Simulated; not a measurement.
# NbCd3: stress in a strained cell, part 2 of 2

NbCd3 is deformed so: zz strain of -1 %. What stress and forces result, by LAPW, PAW and all-electron datasets made for the crystal?

DFT LDA; a database cell (COD). «Crystal datasets» are all-electron PAW datasets made for this crystal.

## Step 5: All-electron PAW on datasets made for the crystal

Contents of input.yaml:

```yaml
crystal:
  lattice:
    - [4.215, 0.0, 0.0]
    - [0.0, 4.215, 0.0]
    - [0.0, 0.0, 4.17285]
  atoms:
    - { symbol: Nb, position: [0.0, 0.0, 0.0] }
    - { symbol: Cd, position: [0.0, 0.5, 0.5] }
    - { symbol: Cd, position: [0.5, 0.0, 0.5] }
    - { symbol: Cd, position: [0.5, 0.5, 0.0] }
kpoints:
  mp_grid: { grid: [9, 9, 9] }
scf:
  occupations: { method: fermi_dirac, width: 0.08 }
hamiltonian:
  xc: lda
  pseudopotentials: { kind: all_electron, datasets: crystal }
output:
  forces: true
  stress: true
  eigenvalues: true
  efg: { contact_densities: true }
```

The run is started by

```sh
$ dft run input.yaml --threads 1 --pin off --max-ram 4096MiB --backend cpu --events-out ev --progress --plain --runs-dir out
```

Standard output:

```text
hamiltonian.pseudopotentials.datasets: crystal makes datasets for this crystal and solves the spheres of its atoms anew in each pass: cutoff 260.0 eV, the density's 1040.0 eV; for an error of 0.50 meV an atom under PBE, 2.0 meV for the cell; an energy difference from a run of another recipe may be off by several times the error for the cell, under r2SCAN by more, where some 0.1 meV an atom stays at smaller errors; Nb in spheres of 1.376 Å, 13 of its electrons in bands; Cd in spheres of 1.376 Å, 20 of its electrons in bands
Nb, Cd: output.efg is read without spin–orbit coupling, which moves field gradients at and beside such atoms by some per cent and up to a factor of two; PAW files take it under magnetization.noncollinear and magnetization.spin_orbit
Engine: dft
Pseudopotentials: kind: all_electron
Pseudopotential: Nb, paw, valence charge 13, recommended cutoff 260 eV (normal), Koelling and Harmon's equation, gaussian nucleus
Pseudopotential: Cd, paw, valence charge 20, recommended cutoff 260 eV (normal), Koelling and Harmon's equation, gaussian nucleus
Functional definition: SPW92
  exchange = slater_x
  correlation = pw_c
Crystal: 4 atoms, lattice volume = 74.136 Å³
Basis set: ecut = 260 eV, 739 PW (Γ)
Bands: 44, of which v1, the nominal top of the filled ones, is band 37 counted from 1 (36 counted from 0)
Symmetry: 16 space group operations
Space group: P4/mmm (ITA 123), of the structure as read, at distance tolerance 4.2e-5 Å
k-points: 75 of 729
Non-local potential: Nb, projectors of the file, l = 0: 2, l = 1: 2, l = 2: 2
Non-local potential: Cd, projectors of the file, l = 0: 2, l = 1: 2, l = 2: 2
PAW form: soft (Blöchl's): semilocal exchange-correlation on the pseudo side does not see the compensation charge
PAW one-centre angular grid: Nb, 590 points (default); XC on its mesh's 1889 points in the sphere
PAW one-centre angular grid: Cd, 590 points (default); XC on its mesh's 1869 points in the sphere
Initial density: superposition of atomic densities (neutral atoms: chi_scale 0, normalization atom)
Initial wavefunctions: pseudopotential atomic-orbital guess
Functional: x = slater, c = lda
iter 1 solved again at ethr=4.33e-3 eV; its pass at ethr=1.00e-1 eV (dr2=3.16e0 eV) is discarded
SCF iter   1: F=—  HF=-560134.080531 eV  |F-HF|=—  |Δ(HF+E_count)|=         —  Δρ=5.91e-2  dr2=3.20e0  ethr=4.33e-3  ⟨swp⟩=2.9  Hψ=15637  notcnv=0
preconditioner: auto → Kerker (q_TF=auto, 2.721 Å⁻¹)  [metal: Δε(μ)=0.016 eV  Ē_g=10.491 eV  σ=0.080 eV  W_gap=0.05  n_scr=26 (ndim 8)  ℏωp=27.6 eV  f_vac=0.000  D(μ)=1.12/eV (n_scr^D=6)]
SCF iter   2: F=—  HF=-560133.343232 eV  |F-HF|=—  |Δ(HF+E_count)|=   7.37e-1  Δρ=3.35e-2  dr2=1.08e0  ethr=4.33e-3  ⟨swp⟩=2.0  Hψ=6600  notcnv=0
SCF iter   3: F=—  HF=-560132.974161 eV  |F-HF|=—  |Δ(HF+E_count)|=   3.69e-1  Δρ=1.27e-2  dr2=2.78e-1  ethr=1.48e-3  ⟨swp⟩=3.1  Hψ=7450  notcnv=0
SCF iter   4: F=—  HF=-560132.946613 eV  |F-HF|=—  |Δ(HF+E_count)|=   2.75e-2  Δρ=6.95e-3  dr2=7.61e-2  ethr=3.81e-4  ⟨swp⟩=2.8  Hψ=7448  notcnv=0  defer=1
SCF iter   5: F=—  HF=-560132.952514 eV  |F-HF|=—  |Δ(HF+E_count)|=   5.90e-3  Δρ=2.73e-3  dr2=8.34e-3  ethr=1.04e-4  ⟨swp⟩=3.1  Hψ=6736  notcnv=0  defer=3
SCF iter   6: F=—  HF=-560132.956703 eV  |F-HF|=—  |Δ(HF+E_count)|=   4.19e-3  Δρ=1.48e-3  dr2=2.18e-3  ethr=1.14e-5  ⟨swp⟩=3.0  Hψ=6552  notcnv=0  defer=1
SCF iter   7: F=—  HF=-560132.956008 eV  |F-HF|=—  |Δ(HF+E_count)|=   6.96e-4  Δρ=5.49e-4  dr2=4.73e-4  ethr=2.99e-6  ⟨swp⟩=3.0  Hψ=7081  notcnv=0
iter 8 solved again at ethr=6.04e-8 eV; its pass at ethr=6.48e-7 eV (dr2=4.41e-5 eV) is discarded
SCF iter   8: F=—  HF=-560132.955940 eV  |F-HF|=—  |Δ(HF+E_count)|=   6.77e-5  Δρ=2.44e-4  dr2=4.27e-5  ethr=6.04e-8  ⟨swp⟩=2.0  Hψ=12930  notcnv=0
SCF iter   9: F=—  HF=-560132.955942 eV  |F-HF|=—  |Δ(HF+E_count)|=   1.64e-6  Δρ=6.93e-5  dr2=6.29e-6  ethr=5.84e-8  ⟨swp⟩=3.0  Hψ=6464  notcnv=0
SCF iter  10: F=—  HF=-560132.955941 eV  |F-HF|=—  |Δ(HF+E_count)|=   8.37e-7  Δρ=3.76e-5  dr2=1.82e-6  ethr=8.61e-9  ⟨swp⟩=3.1  Hψ=6590  notcnv=0
SCF iter  11: F=—  HF=-560132.955941 eV  |F-HF|=—  |Δ(HF+E_count)|=   2.19e-7  Δρ=1.09e-5  dr2=9.80e-8  ethr=2.49e-9  ⟨swp⟩=3.0  Hψ=6309  notcnv=0
SCF iter  12: F=-560132.955941 eV  HF=-560132.955941 eV  |F-HF|=2.08e-8  |Δ(HF+E_count)|=   5.24e-8  Δρ=4.81e-6  dr2=2.21e-8  ethr=1.34e-10  ⟨swp⟩=3.0  Hψ=7573  notcnv=0
SCF 1 converged in 12 iterations: F = -560132.955942 eV  dr2 = 2.21e-8
  Residual-converged pass: ⟨swp⟩=2.1  Hψ=4522  notcnv=0  max |occ|·‖R‖ = 6.7e-6 eV (tolerance 6.7e-6 eV)  dr2=2.21e-8  dr2_onsite=1.36e-8  max |Δocc| = 4.9e-10
SCF converged after 12 iterations
Free energy (F): -560132.955942 eV
Harris-Foulkes:  -560132.955942 eV  (|F-HF|=2.08e-8)
Internal energy: -560132.923663 eV  (E = F + TS)
E sigma→0 (E₀):  -560132.939802 eV
Entropy (-TS):   -0.032279 eV (-8.070 meV/atom)
Past the cutoff: the bands carry plane waves up to 1.75 times it, of which those up to 1.5 times it add -0.000363 eV an atom, each by itself; the spheres take 0.000596 eV an atom off the energy for waves past 1.75 times it
By the cutoff:   a pressure is off by up to 0.010 GPa (1.2 times the spheres' own share and the shells' term, over an atom's volume, and 0.004 GPa: a bound that held against runs at twice the plane waves)
Past the cutoffs: a stress includes -0.0008 GPa for waves and charges beyond them, in addition to the slope of what the spheres take
In the spheres:  the bands' charges fall short by 1.0e-6 e at most (sound up to 1e-3)
Fermi energy:    18.330839 eV
--- Per-component energies (eV) ---
  The terms above E_closure are by the made datasets' own strengths, without shells solved beside the bands.
--- Forces (eV/Å), atoms counted from 1 ---
  atom   1  Nb     0.00000000     0.00000000     0.00000000
  atom   2  Cd    -0.00000000     0.00000000     0.00000000
  atom   3  Cd    -0.00000000    -0.00000000     0.00000000
  atom   4  Cd    -0.00000000     0.00000000     0.00000000
  max |Σ_I F_I| component: 1.36e-28 eV/Å
--- Stress (GPa, compression-positive) ---
       -1.625923       0.000000       0.000000
        0.000000      -1.625923       0.000000
        0.000000       0.000000      -0.889885
  P = ⅓ Tr σ = -1.3806 GPa (-13.806 kbar)
--- PAW observables at the nuclei: V_zz in 10²¹ V/m², potentials from the cell's mean, atoms counted from 1 ---
  atom   1  Nb V_zz =    -0.439132   η = 0.0000   by run symmetry: allowed
            electrostatic potential = -6138.911056 V   contact ρ = 538603.364753 e/Å³
  atom   2  Cd V_zz =   +11.806796   η = 0.0164   by run symmetry: allowed
            electrostatic potential = -7709.477472 V   contact ρ = 1031724.069200 e/Å³
  atom   3  Cd V_zz =   +11.806796   η = 0.0164   by run symmetry: allowed
            electrostatic potential = -7709.477472 V   contact ρ = 1031724.069199 e/Å³
  atom   4  Cd V_zz =   +11.875165   η = 0.0000   by run symmetry: allowed
            electrostatic potential = -7709.462004 V   contact ρ = 1031723.763339 e/Å³
--- Band table (eV; the first three rows and the last of 75) ---
  k-point 0: bands = ["-83.9280", "-83.9147", "-83.9113", "-45.1053", "-45.0935", "-45.0935", "-45.0449", "-45.0449", "-45.0373", "-45.0332", "-45.0315", "-45.0315", "-36.3881", "-12.5055", "-12.5055", "-12.4966", "8.6159", "8.8521", "8.8521", "8.8672", "9.1195", "9.1376", "9.5767", "9.9189", "9.9189", "9.9350", "10.3438", "10.3635", "10.7419", "10.8447", "10.8614", "10.8614", "17.3634", "17.4413", "18.4703", "18.4703", "18.6211", "19.6357", "19.6727", "19.6727"]
  k-point 1: bands = ["-83.9279", "-83.9147", "-83.9113", "-45.1043", "-45.0927", "-45.0927", "-45.0456", "-45.0456", "-45.0373", "-45.0342", "-45.0316", "-45.0316", "-36.3880", "-12.5056", "-12.5056", "-12.4998", "8.6649", "8.8864", "8.8956", "8.8956", "9.1651", "9.1680", "9.6967", "9.9146", "9.9290", "9.9290", "10.3318", "10.3462", "10.7106", "10.7813", "10.7813", "10.8448", "16.7897", "17.3759", "18.2775", "18.2775", "18.7862", "19.6237", "19.9514", "19.9514"]
  k-point 2: bands = ["-83.9277", "-83.9150", "-83.9113", "-45.1016", "-45.0906", "-45.0906", "-45.0475", "-45.0475", "-45.0374", "-45.0371", "-45.0318", "-45.0318", "-36.3876", "-12.5077", "-12.5060", "-12.5060", "8.7987", "8.9387", "9.0235", "9.0235", "9.2348", "9.3031", "9.8591", "9.9519", "9.9519", "9.9866", "10.3159", "10.3508", "10.5675", "10.5675", "10.6214", "10.8450", "15.5021", "17.4110", "17.9168", "17.9168", "19.0144", "19.5935", "20.6019", "20.6019"]
  k-point 74: bands = ["-83.9272", "-83.9134", "-83.9133", "-45.1259", "-45.0685", "-45.0676", "-45.0676", "-45.0608", "-45.0573", "-45.0253", "-45.0251", "-45.0191", "-36.3864", "-12.5204", "-12.5201", "-12.5139", "8.9915", "9.0003", "9.0257", "9.0361", "9.5394", "9.5667", "9.5971", "9.9293", "9.9753", "9.9838", "10.1099", "10.1280", "10.6836", "10.6903", "10.7430", "14.8959", "15.8641", "15.8995", "16.6200", "17.1752", "17.1955", "17.2629", "19.9355", "19.9626"]
```

It took 53 s on 1 thread of Arm Neoverse V1, shared host; peak memory 0.92 GiB.

Result: pressure -1.38 GPa; no gap; Vzz Nb1 -0.44 (η = 0.00), Cd2 11.81 (η = 0.02), Cd4 11.88 (η = 0.00) (10²¹ V/m²).

## Step 6: Side by side

Stress (GPa, compression positive):

| method | xx | yy | zz | yz | xz | xy |
| --- | --- | --- | --- | --- | --- | --- |
| LAPW | -1.63 | -1.63 | -0.89 | 0.00 | 0.00 | 0.00 |
| PAW | -1.64 | -1.64 | -0.90 | 0.00 | 0.00 | 0.00 |
| crystal datasets | -1.63 | -1.63 | -0.89 | 0.00 | 0.00 | 0.00 |

```
          method  pressure (GPa)  Vzz Nb1 (10²¹ V/m²)  Vzz Cd2 (10²¹ V/m²)  Vzz Cd4 (10²¹ V/m²)  SCF cycles, by the record's count
            LAPW           -1.38                    –                    –                    –                                 11
             PAW           -1.39                -0.43                11.45                11.52                                  7
crystal datasets           -1.38                -0.44                11.81                11.88                                 12
```

## Step 7: Results

This closing draws on all 2 parts.

```
                                 quantity                                              value
                                 pressure  LAPW -1.38, PAW -1.39, crystal datasets -1.38 GPa
largest shear or deviatoric stress (LAPW)                                           0.49 GPa
```

**Reading.** The largest part of the stress beyond the pressure is 0.49 GPa in size, in the zz component; the atoms are carried along and not relaxed. No run of the undeformed cell stands beside it, so pressure and stress hold what the given cell had before the change, as far as its symmetry allows. PAW: stress within 0.02 GPa of LAPW. Crystal datasets: stress within 0.01 GPa of LAPW.
